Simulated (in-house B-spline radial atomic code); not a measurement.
# Rn⁵⁹⁺: excited configurations

Wanted: excitation energies of Rn⁵⁹⁺ as differences of total energies (ΔSCF).

Method: Dirac-Hartree-Fock, average of configuration, Fermi nucleus, basis-set limit. Code: in-house B-spline radial atomic code version 1.

**1. What is computed**

* element: radon (Z = 86)
* charge: +59
* electrons: 27
* configuration: [Ar] 3d9
* Hamiltonian: Dirac-Coulomb
* nucleus: Fermi, rms radius 5.691 fm

Outer shells as boxes (Hund's rule):

[Ar] 3d9
```
[Ar] core
3d [↑↓][↑↓][↑↓][↑↓][↑ ]
```

The boxes only draw the lowest term's filling; these runs average over all states of the configuration.

Settings, as recorded:

```ini
Z = 86
electrons = 27.0
configuration = [Ar] 3d9
hamiltonian = dirac
method = hf
spin_polarised = False
nucleus = fermi
rms_radius = 5.6915
mass_number = 222
atomic_mass = 222.017576017
speed_of_light = 137.035999084
```

The reference is known from an earlier run: -20581.218723 hartree in all. Up to eight levels, counted from the top:

```
orbital  occupation  energy (eV)  <r> (bohr)
  2s1/2           2     -21817.4     0.06230
  2p1/2           2     -21119.1     0.05092
  2p3/2           4     -18345.5     0.06022
  3s1/2           2     -7911.07      0.1584
  3p1/2           2     -7607.06      0.1491
  3p3/2           4     -6935.06      0.1643
  3d3/2         3.6     -6477.36      0.1418
  3d5/2         5.4     -6335.10      0.1464
```

**2. Configuration [Ar] 3d8 6f1**

Changes to the settings of step 1:

```diff
@@ -2,3 +2,3 @@
 electrons = 27.0
-configuration = [Ar] 3d9
+configuration = [Ar] 3d8 6f1
 hamiltonian = dirac
```

From the run's result record (rounded, not every field):

```text
{
  "status": "converged",
  "iterations": 8,
  "energy [hartree]": {"total": -20397.8878778, "kinetic": 24606.8091404, "nuclear": -47785.5528134, "coulomb": 3046.58985034, "exact_exchange": -265.734055185},
  "breit [hartree]": {"gaunt": 29.9453, "retardation": -3.020531, "frequency_dependence": -0.693241},
  "qed [hartree]": {"self_energy": 25.21429, "uehling": -5.713495, "wichmann_kroll": 0.2802604},
  "recoil [hartree]": 0.03213982,
  "total_with_corrections [hartree]": -20351.8431475,
  "orbitals [hartree, bohr; first row names the columns]": [
    ["name", "occ", "eps", "<r>"],
    ["1s1/2", 2.0, -3783.4005, 0.01504],
    ["2s1/2", 2.0, -807.22694, 0.062267],
    ["2p1/2", 2.0, -781.65635, 0.050885],
    ["2p3/2", 4.0, -679.63103, 0.060162],
    ["3s1/2", 2.0, -294.49968, 0.15785],
    ["3p1/2", 2.0, -283.42335, 0.1485],
    ["3p3/2", 4.0, -258.49416, 0.16354],
    ["3d3/2", 3.2, -242.26394, 0.14089],
    ["3d5/2", 4.8, -236.96643, 0.14547],
    ["6f5/2", 0.42857, -51.54202, 0.77101],
    ["6f7/2", 0.57143, -51.353315, 0.7745]
  ],
  "sum_r [bohr^k]": {"-1": 555.732, "1": 3.685982, "2": 1.136765},
  "energy_minus_base [hartree]": 183.330845,
  "energy_minus_base_with_corrections [hartree]": 183.102723
}
```

Run time: 0.65 s. Hardware: 1 thread, shared host.

energy_minus_base is the energy less that of the reference run.

**3. [Ne] 3s2 3p5 3d10**

Changes to the settings of step 2:

```diff
@@ -2,3 +2,3 @@
 electrons = 27.0
-configuration = [Ar] 3d8 6f1
+configuration = [Ne] 3s2 3p5 3d10
 hamiltonian = dirac
```

Results of the run:

```text
{
  "status": "converged",
  "iterations": 8,
  "energy [hartree]": {"total": -20552.5238408, "kinetic": 24732.7747439, "nuclear": -48191.9918488, "coulomb": 3181.07768742, "exact_exchange": -274.384423336},
  "breit [hartree]": {"gaunt": 29.97559, "retardation": -3.023509, "frequency_dependence": -0.6747462},
  "qed [hartree]": {"self_energy": 25.15477, "uehling": -5.706826, "wichmann_kroll": 0.2798745},
  "recoil [hartree]": 0.03205651,
  "total_with_corrections [hartree]": -20506.4866284,
  "orbitals [hartree, bohr; first row names the columns]": [
    ["name", "occ", "eps", "<r>"],
    ["1s1/2", 2.0, -3778.2337, 0.015038],
    ["2s1/2", 2.0, -801.42731, 0.062294],
    ["2p1/2", 2.0, -775.84532, 0.050947],
    ["2p3/2", 4.0, -673.83458, 0.060265],
    ["3s1/2", 2.0, -290.16855, 0.15853],
    ["3p1/2", 1.6667, -279.39524, 0.14915],
    ["3p3/2", 3.3333, -254.76009, 0.16431],
    ["3d3/2", 4.0, -237.55166, 0.14189],
    ["3d5/2", 6.0, -232.34614, 0.14651]
  ],
  "sum_r [bohr^k]": {"-1": 560.458, "1": 3.057621, "2": 0.4823929},
  "energy_minus_base [hartree]": 28.694882,
  "energy_minus_base_with_corrections [hartree]": 28.4592423
}
```

It took 0.4 s on 1 thread, shared host.

**4. Run with [Ar] 3d8 6g1**

Changes to the settings of step 3:

```diff
@@ -2,3 +2,3 @@
 electrons = 27.0
-configuration = [Ne] 3s2 3p5 3d10
+configuration = [Ar] 3d8 6g1
 hamiltonian = dirac
```

Results of the run:

```text
{
  "status": "converged",
  "iterations": 8,
  "energy [hartree]": {"total": -20396.8046597, "kinetic": 24605.6190317, "nuclear": -47783.3013192, "coulomb": 3046.43808961, "exact_exchange": -265.560461814},
  "breit [hartree]": {"gaunt": 29.93822, "retardation": -3.018607, "frequency_dependence": -0.6933296},
  "qed [hartree]": {"self_energy": 25.21477, "uehling": -5.713578, "wichmann_kroll": 0.2802644},
  "recoil [hartree]": 0.0321619,
  "total_with_corrections [hartree]": -20350.7647602,
  "orbitals [hartree, bohr; first row names the columns]": [
    ["name", "occ", "eps", "<r>"],
    ["1s1/2", 2.0, -3783.4292, 0.01504],
    ["2s1/2", 2.0, -807.25802, 0.062266],
    ["2p1/2", 2.0, -781.68769, 0.050884],
    ["2p3/2", 4.0, -679.66179, 0.060162],
    ["3s1/2", 2.0, -294.47516, 0.15782],
    ["3p1/2", 2.0, -283.40446, 0.14847],
    ["3p3/2", 4.0, -258.46489, 0.16351],
    ["3d3/2", 3.2, -242.25022, 0.14086],
    ["3d5/2", 4.8, -236.94998, 0.14543],
    ["6g7/2", 0.44444, -50.396782, 0.72389],
    ["6g9/2", 0.55556, -50.313728, 0.72561]
  ],
  "sum_r [bohr^k]": {"-1": 555.7059, "1": 3.637364, "2": 1.050293},
  "energy_minus_base [hartree]": 184.414063,
  "energy_minus_base_with_corrections [hartree]": 184.181111
}
```

It took 0.65 s on 1 thread, shared host.

**5. [Ne] 3s2 3p5 3d9 6g1**

Changes to the settings of step 4:

```diff
@@ -2,3 +2,3 @@
 electrons = 27.0
-configuration = [Ar] 3d8 6g1
+configuration = [Ne] 3s2 3p5 3d9 6g1
 hamiltonian = dirac
```

Results of the run:

```text
{
  "status": "converged",
  "iterations": 8,
  "energy [hartree]": {"total": -20368.5824842, "kinetic": 24546.6881448, "nuclear": -47703.386673, "coulomb": 3052.0810151, "exact_exchange": -263.964971111},
  "breit [hartree]": {"gaunt": 29.69016, "retardation": -2.984524, "frequency_dependence": -0.6745689},
  "qed [hartree]": {"self_energy": 25.16379, "uehling": -5.709375, "wichmann_kroll": 0.2799985},
  "recoil [hartree]": 0.0320785,
  "total_with_corrections [hartree]": -20322.7849198,
  "orbitals [hartree, bohr; first row names the columns]": [
    ["name", "occ", "eps", "<r>"],
    ["1s1/2", 2.0, -3783.9831, 0.015038],
    ["2s1/2", 2.0, -806.89824, 0.062257],
    ["2p1/2", 2.0, -781.40504, 0.050914],
    ["2p3/2", 4.0, -679.29614, 0.060212],
    ["3s1/2", 2.0, -293.90915, 0.15793],
    ["3p1/2", 1.6667, -283.23849, 0.1485],
    ["3p3/2", 3.3333, -258.35964, 0.16352],
    ["3d3/2", 3.6, -241.75307, 0.141],
    ["3d5/2", 5.4, -236.47575, 0.14557],
    ["6g7/2", 0.44444, -50.393824, 0.72397],
    ["6g9/2", 0.55556, -50.310672, 0.72569]
  ],
  "sum_r [bohr^k]": {"-1": 554.7766, "1": 3.624304, "2": 1.045739},
  "energy_minus_base [hartree]": 212.636239,
  "energy_minus_base_with_corrections [hartree]": 212.160951
}
```

Run time: 0.69 s. Hardware: 1 thread, shared host.

**6. [Ne] 3s2 3p5 3d9 6f1**

Changes to the settings of step 5:

```diff
@@ -2,3 +2,3 @@
 electrons = 27.0
-configuration = [Ne] 3s2 3p5 3d9 6g1
+configuration = [Ne] 3s2 3p5 3d9 6f1
 hamiltonian = dirac
```

Results of the run:

```text
{
  "status": "converged",
  "iterations": 8,
  "energy [hartree]": {"total": -20369.6554977, "kinetic": 24547.8792353, "nuclear": -47705.6271794, "coulomb": 3052.234385, "exact_exchange": -264.141938576},
  "breit [hartree]": {"gaunt": 29.69783, "retardation": -2.986596, "frequency_dependence": -0.6744978},
  "qed [hartree]": {"self_energy": 25.16334, "uehling": -5.709294, "wichmann_kroll": 0.2799946},
  "recoil [hartree]": 0.03205299,
  "total_with_corrections [hartree]": -20323.8526763,
  "orbitals [hartree, bohr; first row names the columns]": [
    ["name", "occ", "eps", "<r>"],
    ["1s1/2", 2.0, -3783.9548, 0.015038],
    ["2s1/2", 2.0, -806.86773, 0.062258],
    ["2p1/2", 2.0, -781.37425, 0.050915],
    ["2p3/2", 4.0, -679.26596, 0.060213],
    ["3s1/2", 2.0, -293.9341, 0.15795],
    ["3p1/2", 1.6667, -283.25776, 0.14852],
    ["3p3/2", 3.3333, -258.38928, 0.16355],
    ["3d3/2", 3.6, -241.76728, 0.14103],
    ["3d5/2", 5.4, -236.49269, 0.1456],
    ["6f5/2", 0.42857, -51.528242, 0.77125],
    ["6f7/2", 0.57143, -51.340522, 0.77473]
  ],
  "sum_r [bohr^k]": {"-1": 554.8026, "1": 3.673079, "2": 1.132497},
  "energy_minus_base [hartree]": 211.563225,
  "energy_minus_base_with_corrections [hartree]": 211.093194
}
```

Run time: 0.69 s. Hardware: 1 thread, shared host.

**7. The excitation energies**

| net move | configuration | energy above the reference (eV) | with Breit, QED, recoil (eV) | largest <r> (bohr) |
| --- | --- | --- | --- | --- |
| 3p → 3d | [Ne] 3s2 3p5 3d10 | 780.83 | 774.42 | 0.164 |
| 3d → 6f | [Ar] 3d8 6f1 | 4988.69 | 4982.48 | 0.775 |
| 3d → 6g | [Ar] 3d8 6g1 | 5018.16 | 5011.82 | 0.726 |
| 3p → 6f | [Ne] 3s2 3p5 3d9 6f1 | 5756.93 | 5744.14 | 0.775 |
| 3p → 6g | [Ne] 3s2 3p5 3d9 6g1 | 5786.13 | 5773.19 | 0.726 |

Quantum defects of the promoted electron, δ = n − ζ/√(−2ε) with ζ = 60 and ε its orbital energy in hartree:

| promotion | δ |
| --- | --- |
| 3d → 6f | 0.084 |
| 3d → 6g | 0.021 |
| 3p → 6f | 0.083 |
| 3p → 6g | 0.021 |

The energies run from 780.83 eV (3p → 3d) to 5786.13 eV (3p → 6g). The defect is largest for 6f (0.08) and least for 6g (0.02): low angular momentum penetrates the core, high angular momentum stays outside it. These are averages over configurations, without correlation, not spectroscopic levels.
